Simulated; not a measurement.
# Mg7Se8: the cost of one run

Method: DFT PBE, scalar-relativistic, plane waves, PAW.

### 1 The system as given

It takes space group F-43m (No. 216, cubic). The conventional cell has a = 11.990 Å, b = 11.990 Å, c = 11.990 Å, α = 90.00°, β = 90.00°, γ = 90.00°. Mg (site symmetry 2mm) is surrounded by 4 Se at 2.60 Å. Mg (site symmetry -43m) has 4 Se at 2.60 Å as nearest neighbours. Around Se (site symmetry 3m) lie 3 Mg at 2.60 Å. Se (site symmetry 3m) is surrounded by 4 Mg at 2.60 Å.

The cell carries a charge of -2 e.

Structure file:

```cif
data_structure
_symmetry_space_group_name_H-M 'F-43m'
_symmetry_Int_Tables_number 216
_cell_length_a 11.9900
_cell_length_b 11.9900
_cell_length_c 11.9900
_cell_angle_alpha 90.000
_cell_angle_beta 90.000
_cell_angle_gamma 90.000
_cell_volume 1723.68
loop_
_atom_site_label
_atom_site_type_symbol
_atom_site_symmetry_multiplicity
_atom_site_Wyckoff_symbol
_atom_site_fract_x
_atom_site_fract_y
_atom_site_fract_z
_atom_site_occupancy
Mg1 Mg 24 g 0.25000 0.75000 0.00000 1
Mg2 Mg 4 a 0.50000 0.00000 0.50000 1
Se1 Se 16 e 0.62500 0.87500 0.87500 1
Se2 Se 16 e 0.37500 0.62500 0.87500 1
```

It goes back to an entry of the Materials Project.

It is built from the cell relaxed beforehand with the same method (26.93 Å³/atom).

### 2 Setting up the jump

The supercell lacks one Mg atom, at fractional position (0.500, 0.500, 0.000), and holds 15 atoms and a charge of -2 e on a uniform background. Atom 1 (Mg), 4.24 Å away, is to jump into the empty site. The cell is fixed.

### 3 Relaxing around the vacancy

input.yaml reads:

```yaml
crystal:
  lattice:
    - [0.0, 5.9949972538, -5.9949972538]
    - [5.9949972538, 5.9949972538, 0.0]
    - [5.9949972538, 0.0, -5.9949972538]
  atoms:
    - { symbol: Mg, position: [0.5, 0.0, 0.0] }
    - { symbol: Mg, position: [1.0, 0.5, 0.0] }
    - { symbol: Mg, position: [1.0, 0.0, 0.0] }
    - { symbol: Mg, position: [0.5, 0.5, 0.5] }
    - { symbol: Mg, position: [0.5, 0.0, 0.5] }
    - { symbol: Mg, position: [1.0, 0.5, 0.5] }
    - { symbol: Mg, position: [1.0, 0.0, 0.5] }
    - { symbol: Se, position: [0.375, 0.375, 0.375] }
    - { symbol: Se, position: [0.375, 0.875, 0.375] }
    - { symbol: Se, position: [0.875, 0.375, 0.375] }
    - { symbol: Se, position: [0.875, 0.875, 0.375] }
    - { symbol: Se, position: [0.375, 0.375, 0.875] }
    - { symbol: Se, position: [0.375, 0.875, 0.875] }
    - { symbol: Se, position: [0.875, 0.375, 0.875] }
    - { symbol: Se, position: [0.875, 0.875, 0.875] }
total_charge: -2
basis:
  ecutwfc: 420
kpoints:
  mp_grid: { grid: [4, 4, 4] }
hamiltonian:
  xc: pbe
scf:
  occupations: { method: gaussian, width: 0.05 }
output:
  forces: true
  stress: true
  eigenvalues: true
  write_density: true
  write_potential: true
  elf: true
  volumetric_format: npy
relax:
  adjacent_minimum: "off"
  f_tol: 0.02
  max_steps: 50
```

On the command line:

```sh
dft run input.yaml --threads 4 --pin off --max-ram 9216MiB --backend cpu --events-out ev --progress --plain --runs-dir out
```

**Question.** How long does this run take on 4 threads of Arm Neoverse V1, shared host, and how much memory does it need?

About 55 s, with a peak of 1.4 GiB.
